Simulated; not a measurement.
# C2H8BClS: reading failed and doubtful runs

Aim: try 3 inputs for C2H8BClS as typed, read how each ends, and find what has to change.

Method: the settings change from run to run; program: unnamed code, Gaussian basis.

**1. The molecule**

The structure was relaxed beforehand with PBE0-D4 in a triple-zeta def2 set.

13 atoms, charge 0, spin multiplicity 1.

Atoms are counted from 1 here; the program's logs count them from 0.

Bond lengths: C1–B2 1.584 Å, C1–H6 1.092 Å, C1–H7 1.096 Å, C1–H8 1.095 Å, B2–C3 1.584 Å, B2–S4 2.198 Å, B2–Cl5 1.847 Å, C3–H9 1.096 Å, C3–H10 1.093 Å, C3–H11 1.095 Å, S4–H12 1.346 Å, S4–H13 1.343 Å. Angles: B2–C1–H6 113.7°, B2–C1–H7 107.9°, B2–C1–H8 112.7°, H6–C1–H7 106.8°, H6–C1–H8 108.6°, H7–C1–H8 106.7°, C1–B2–C3 120.0°, C1–B2–S4 102.3°, C1–B2–Cl5 114.2°, C3–B2–S4 105.2°, C3–B2–Cl5 114.0°, S4–B2–Cl5 97.0°, B2–C3–H9 107.9°, B2–C3–H10 113.9°, B2–C3–H11 112.7°, H9–C3–H10 106.6°, H9–C3–H11 106.7°, H10–C3–H11 108.6° and more.

**2. Input 1**

in.yaml reads:

```yaml
crystal:
  periodic: [false, false, false]
  atoms:
    - {symbol: C, position_ang: [-1.518213, 0.051908, -0.581974]}
    - {symbol: B, position_ang: [0.016540, 0.359639, -0.339860]}
    - {symbol: C, position_ang: [1.086420, -0.800632, -0.473230]}
    - {symbol: S, position_ang: [0.048530, 0.932484, 1.782338]}
    - {symbol: Cl, position_ang: [-2.126469, 0.943294, -0.353358]}
    - {symbol: H, position_ang: [-2.176469, 0.893294, -0.353358]}
    - {symbol: H, position_ang: [-1.653310, -0.175731, -1.645361]}
    - {symbol: H, position_ang: [-1.866513, -0.825193, -0.026292]}
    - {symbol: H, position_ang: [1.144777, -1.084470, -1.530388]}
    - {symbol: H, position_ang: [2.096068, -0.509189, -0.172762]}
    - {symbol: H, position_ang: [0.803383, -1.702045, 0.079900]}
    - {symbol: H, position_ang: [0.083318, -0.259958, 2.406769]}
    - {symbol: H, position_ang: [1.376163, 1.103472, 1.889217]}
basis:
  gaussian: {orbitals: def2-mTZVPP, fitting: {mean_field: def2-universal-jkfit}, final_grid: {core_spheres: 5, valence_spheres: 4, degree: 11}}
hamiltonian: {xc: {name: B3LYP5}}
output: {forces: true}
```

Started as:

```bash
> dft run in.yaml --threads 4 --pin off --events-out ev --progress --plain --max-ram 10444MiB
```

Log:

```text
Functional definition: B3LYP5
  name "B3LYP5"
  cite "Stephens, Devlin, Chabalowski & Frisch, J. Phys. Chem. 98, 11623 (1994) doi:10.1021/j100096a001"
  cite "Becke, Phys. Rev. A 38, 3098 (1988) doi:10.1103/PhysRevA.38.3098"
  cite "Lee, Yang & Parr, Phys. Rev. B 37, 785 (1988) doi:10.1103/PhysRevB.37.785"
  cite "Vosko, Wilk & Nusair, Can. J. Phys. 58, 1200 (1980) doi:10.1139/p80-159"
  parameter a0 = 0.2
  parameter ax = 0.72
  parameter ac = 0.81
  exchange = (1 - a0 - ax)*slater_x + ax*b88_x + a0*exact_x
  correlation = (1 - ac)*vwn5_c + ac*lyp_c
625 factors; integrals over basis functions are off by at most 3.1e-1 eV
mean field evaluation 1: about -23936.9525 eV, gradient 9.9e1 eV
mean field evaluation 2: about -23830.5182 eV, gradient 1.7e2 eV
mean field evaluation 4: about -23956.4818 eV, gradient 1.3e1 eV
mean field evaluation 8: about -23956.9895 eV, gradient 1.3e-1 eV
mean field evaluation 16: about -23957.2226 eV, gradient 4.7e-4 eV
mean field -23957.22263630 eV, -880.4116930955 hartree, gradient 7.4e-5 eV, S^2 0.000000; 0 other end points of the search recorded, 0 dependent functions left out
the calculation of the forces begins
reference -23957.22287711 eV, -880.4117019449 hartree; 29, 29 occupied and 122, 122 virtual orbitals, 625 factors
Total energy: -23957.22287711 eV, -880.4117019449 hartree
Atom 0 at    -1.518213     0.051908    -0.581974 Å, force    51.610359   -74.680983   -20.424596 eV/Å
Atom 1 at     0.016540     0.359639    -0.339860 Å, force     3.070618     0.298983     0.136356 eV/Å
Atom 2 at     1.086420    -0.800632    -0.473230 Å, force    -1.477191    -1.678763     0.475722 eV/Å
Atom 3 at     0.048530     0.932484     1.782338 Å, force    -1.385773    -3.413959    -0.048044 eV/Å
Atom 4 at    -2.126469     0.943294    -0.353358 Å, force 30393.232749 30980.945957  -160.304524 eV/Å
Atom 5 at    -2.176469     0.893294    -0.353358 Å, force -30446.191702 -30895.211988   179.730715 eV/Å
Atom 6 at    -1.653310    -0.175731    -1.645361 Å, force     1.426297    -1.762929    -0.630965 eV/Å
Atom 7 at    -1.866513    -0.825193    -0.026292 Å, force     0.038548    -1.305705    -0.475311 eV/Å
Atom 8 at     1.144777    -1.084470    -1.530388 Å, force    -0.054755    -0.309253     0.001185 eV/Å
Atom 9 at     2.096068    -0.509189    -0.172762 Å, force    -0.148268    -0.509069     0.177319 eV/Å
Atom 10 at     0.803383    -1.702045     0.079900 Å, force    -0.192285    -0.774635     0.182600 eV/Å
Atom 11 at     0.083318    -0.259958     2.406769 Å, force     0.010865    -1.016667     1.201482 eV/Å
Atom 12 at     1.376163     1.103472     1.889217 Å, force     0.060536    -0.580989    -0.021939 eV/Å
Dipole moment:    -0.988245    -0.298935     0.309662 e Å
```

Run time: 0.8 s. Hardware: 4 threads of Intel Xeon Platinum 8488C, shared host.

Diagnosis: It ended without an error, which proves nothing about the input. One atom was put on top of another. The shortest distance is 0.07 Å (Cl5–H6), against 1.09 Å in the relaxed molecule. Its energy is no property of the relaxed molecule. To mend it, restore the atom's position.

**3. Input 2**

in.yaml reads:

```yaml
crystal:
  periodic: [false, false, false]
  atoms:
    - {symbol: C, position_ang: [-1.624125, 0.251736, -0.866786]}
    - {symbol: B, position_ang: [0.183934, 0.331919, -0.462830]}
    - {symbol: C, position_ang: [1.016451, -1.041312, -0.865696]}
    - {symbol: S, position_ang: [0.068714, 0.816696, 1.701289]}
    - {symbol: Cl, position_ang: [0.711886, 2.132208, -0.819378]}
    - {symbol: H, position_ang: [-2.012131, 1.042459, -0.392543]}
    - {symbol: H, position_ang: [-1.881581, -0.050751, -1.905749]}
    - {symbol: H, position_ang: [-1.774058, -1.069335, 0.088196]}
    - {symbol: H, position_ang: [1.157354, -0.722328, -1.343251]}
    - {symbol: H, position_ang: [1.959778, -0.463518, 0.027914]}
    - {symbol: H, position_ang: [0.955857, -1.873276, 0.051739]}
    - {symbol: H, position_ang: [0.019633, -0.152648, 2.254958]}
    - {symbol: H, position_ang: [1.365663, 1.201975, 1.912111]}
basis:
  gaussian: {orbitals: ANO-RCC-VTZP, fitting: {mean_field: def2-universal-jkfit}, nuclear_model: gaussian}
hamiltonian: {xc: {name: wB97X-V}}
relax: {f_tol: 0.0001, max_steps: 2}
```

Same command.

Log:

```text
Functional definition: wB97X-V
  name "wB97X-V"
  cite "Mardirossian & Head-Gordon, Phys. Chem. Chem. Phys. 16, 9904 (2014) doi:10.1039/C3CP54374A"
  cite "Becke, J. Chem. Phys. 107, 8554 (1997) doi:10.1063/1.475007"
  cite "Vydrov & Van Voorhis, J. Chem. Phys. 133, 244103 (2010) doi:10.1063/1.3521275"
  parameter omega = 0.3/bohr
  parameter cx = 0.167
  parameter cx1 = 0.603
  parameter cx2 = 1.194
  parameter css0 = 0.556
  parameter css1 = -0.257
  parameter cos0 = 1.219
  parameter cos1 = -1.850
  parameter b = 6.0
  parameter c = 0.01
  exchange = spin_sum(e_x_unif_sr(omega)*poly(b97_u_x, 1 - cx, cx1, cx2)) + cx*exact_x_sr(omega) + exact_x_lr(omega)
  correlation = spin_sum(e_c_pw_same_spin*poly(b97_u_same, css0, css1))
      + integral(e_c_pw_opposite_spin*poly(b97_u_opposite, cos0, cos1)) + vv10(b, c)
625 factors; integrals over basis functions are off by at most 9.1e-1 eV
625 factors; integrals over basis functions are off by at most 5.0e-4 eV
mean field evaluation 1: about -26276.1244 eV, gradient 6.6e1 eV
mean field evaluation 2: about -26277.8226 eV, gradient 5.8e1 eV
mean field evaluation 4: about -26286.6205 eV, gradient 1.7e0 eV
mean field evaluation 8: about -26286.6355 eV, gradient 5.5e-2 eV
mean field evaluation 16: about -26286.6355 eV, gradient 7.0e-5 eV
mean field -26286.63551428 eV, -966.0160374284 hartree, gradient 7.0e-5 eV, S^2 0.000000; 0 other end points of the search recorded, 0 dependent functions left out
the calculation of the forces begins
reference -26286.63551027 eV, -966.0160372808 hartree; 29, 29 occupied and 241, 241 virtual orbitals, 625 factors
relax step   1: F+E_penalty+E_count = -26286.63551428 eV  Δ(F+E_penalty+E_count) = +0.000e0 eV  max|allowed force component| = 8.470e1 eV/Å  Δτ_max = 0.0000 Å  (27 SCF iters, accepted)
these checks for a lower state are left out or cut short: starts, cluster_reference, orbital_swaps, neighbouring_geometries, increment
625 factors; integrals over basis functions are off by at most 9.1e-1 eV
625 factors; integrals over basis functions are off by at most 4.5e-4 eV
mean field -26301.66273125 eV, -966.5682774660 hartree, gradient 2.0e-5 eV, S^2 0.000000; 0 other end points of the search recorded, 0 dependent functions left out
the calculation of the forces begins
reference -26301.66272752 eV, -966.5682773290 hartree; 29, 29 occupied and 241, 241 virtual orbitals, 625 factors
relax step   2: F+E_penalty+E_count = -26301.66273125 eV  Δ(F+E_penalty+E_count) = -1.503e1 eV  max|allowed force component| = 8.715e0 eV/Å  Δτ_max = 0.1949 Å  (35 SCF iters, accepted)
Error: geometry relaxation did not converge after 2 steps: max|allowed force component| = 8.72e0 eV/Å (threshold 1.0e-4). Raise `relax.max_steps` over both its present limit and 2, loosen `relax.f_tol`, or start from a geometry closer to equilibrium. Where this run's directory can be resumed (`checkpoint.write`), a resume goes on for up to `relax.max_steps` more
```

Wall time 21 s (4 threads of Intel Xeon Platinum 8488C, shared host); peak memory 1.1 GiB.

What is wrong: The run did not converge. The relaxation is allowed too few steps for its threshold. The start was also shaken off the relaxed geometry, so there is far to go. Its coordinates are also moved off the relaxed structure. To mend it, raise relax.max_steps.

**4. Input 3**

in.yaml reads:

```yaml
crystal:
  periodic: [false, false, false]
  atoms:
    - {symbol: C, position_ang: [-2.869009, 0.098092, -1.099772]}
    - {symbol: B, position_ang: [0.031256, 0.679619, -0.642242]}
    - {symbol: C, position_ang: [2.053038, -1.512975, -0.894276]}
    - {symbol: S, position_ang: [0.091709, 1.762140, 3.368132]}
    - {symbol: Cl, position_ang: [1.095489, 3.744721, -1.927893]}
    - {symbol: H, position_ang: [-4.112933, 1.688082, -0.667749]}
    - {symbol: H, position_ang: [-3.124305, -0.332084, -3.109282]}
    - {symbol: H, position_ang: [-3.527199, -1.559390, -0.049685]}
    - {symbol: H, position_ang: [2.163316, -2.049351, -2.892016]}
    - {symbol: H, position_ang: [3.960996, -0.962227, -0.326473]}
    - {symbol: H, position_ang: [1.518174, -3.216400, 0.150990]}
    - {symbol: H, position_ang: [0.157449, -0.491249, 4.548135]}
    - {symbol: H, position_ang: [2.600572, 2.085261, 3.570105]}
basis:
  gaussian: {orbitals: aug-pcseg-2}
hamiltonian: {xc: {name: HF}}
correlation: {method: mp2, electrons: all}
```

The command is unchanged.

Log:

```text
Functional definition: HF
  name "HF"
  cite "Fock, Z. Phys. 61, 126 (1930) doi:10.1007/BF01340294"
  parent pbe
  exchange = exact_x
  correlation = 0
2473 factors; integrals over basis functions are off by at most 9.5e-4 eV
mean field evaluation 1: about -26127.3231 eV, gradient 3.3e1 eV
mean field evaluation 2: about -26127.4232 eV, gradient 3.3e1 eV
mean field evaluation 4: about -26132.3664 eV, gradient 1.6e1 eV
mean field evaluation 8: about -26133.6735 eV, gradient 1.1e0 eV
mean field evaluation 16: about -26133.7080 eV, gradient 1.1e-2 eV
mean field evaluation 32: about -26133.6306 eV, gradient 2.5e0 eV
mean field evaluation 64: about -26118.5452 eV, gradient 3.8e1 eV
mean field -26133.70796306 eV, -960.3960535791 hartree, gradient 3.2e-6 eV, S^2 0.000000; 7 other end points of the search recorded, 0 dependent functions left out; unrestricted orbitals would lower it
mean field evaluation 96: about -26134.1615 eV, gradient 7.1e0 eV
unrestricted determinant -26147.37568059 eV, -960.8983329339 hartree, S^2 6.9406
reference -26133.70796306 eV, -960.3960535791 hartree; 29, 29 occupied and 393, 393 virtual orbitals, 2473 factors
second order -31.78981541 eV of doubles, -0.00000000 eV of singles
Total energy: -26165.49777847 eV, -961.5643077474 hartree
```

Wall time 80 s (4 threads of Intel Xeon Platinum 8488C, shared host); peak memory 2.2 GiB.

Diagnosis: The run converged, but a converged run isn't a right one. The coordinates are in bohr but typed as ångström. The shortest distance is 2.06 Å (C1–H6), against 1.09 Å in the relaxed molecule. Its energy is no property of the relaxed molecule. Fix: take the coordinates from the file in ångström.

**5. How the tries ended**

```
input                 level          ended                                                      cause   time
    1    B3LYP5/def2-mTZVPP      converged                         one atom was put on top of another  0.8 s
    2  wB97X-V/ANO-RCC-VTZP  not converged  the relaxation is allowed too few steps for its threshold   21 s
    3       MP2/aug-pcseg-2      converged          the coordinates are in bohr but typed as ångström   80 s
```

2 converged, 1 not converged. The dangerous case is the input that converges on a wrong geometry, charge, spin, basis or grid: often only a look at the input shows it.
